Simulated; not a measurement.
Crystal: LiRh.

```
CELL_PARAMETERS angstrom
2.65230 0.00000 0.00000
-1.32615 2.29696 0.00000
0.00000 0.00000 4.32660
ATOMIC_POSITIONS crystal
Rh 0.66667 0.33333 0.00000
Li 0.00000 0.00000 0.50000
```

The cell comes from a database or a generator and needn't be the stable form of this composition.

```yaml
Program: an electronic-structure code
Task: relaxation of cell and atoms
Functional: PBE
Dispersion: D4
Potentials_or_basis: all-electron LAPW, scalar-relativistic
Basis_error_allowed: 0.001 eV/atom
k_mesh: 11 × 11 × 6
Occupations: fermi-dirac, width 0.05 eV
Spin: no spin polarisation
```

At the start: volume 13.18 Å³/atom.

How do energy, volume and symmetry change on relaxing?

Over 4 steps the energy falls by 2.2 meV/atom and the volume is 12.91 Å³/atom (-2.1 %); space group P-6m2 (No. 187, to 0.05 Å).

The path:
```
step  energy change (eV)  largest force (eV/Å)  volume (Å³)
   1              0.0000                0.0000        26.36
   2             -0.0042                0.0000        25.73
   3             -0.0043                0.0000        25.81
   4             -0.0043                0.0000        25.81
```

Final structure:
```
CELL_PARAMETERS angstrom
2.64455 0.00000 0.00000
-1.32227 2.29024 0.00000
0.00000 0.00000 4.26163
ATOMIC_POSITIONS crystal
Rh 0.66667 0.33333 0.00000
Li 0.00000 0.00000 0.50000
```

Time and hardware: the PBE+D4 cell relaxation behind this (2 atoms in its input) took 49 s on one thread of Arm Neoverse V1, with a peak memory of 0.34 GiB. The command was `dft run input.yaml --threads 1 --pin off --max-ram 3072MiB --backend cpu --events-out ev --progress --plain --runs-dir out`. The host was shared, so the time is rough. The program was a development build.
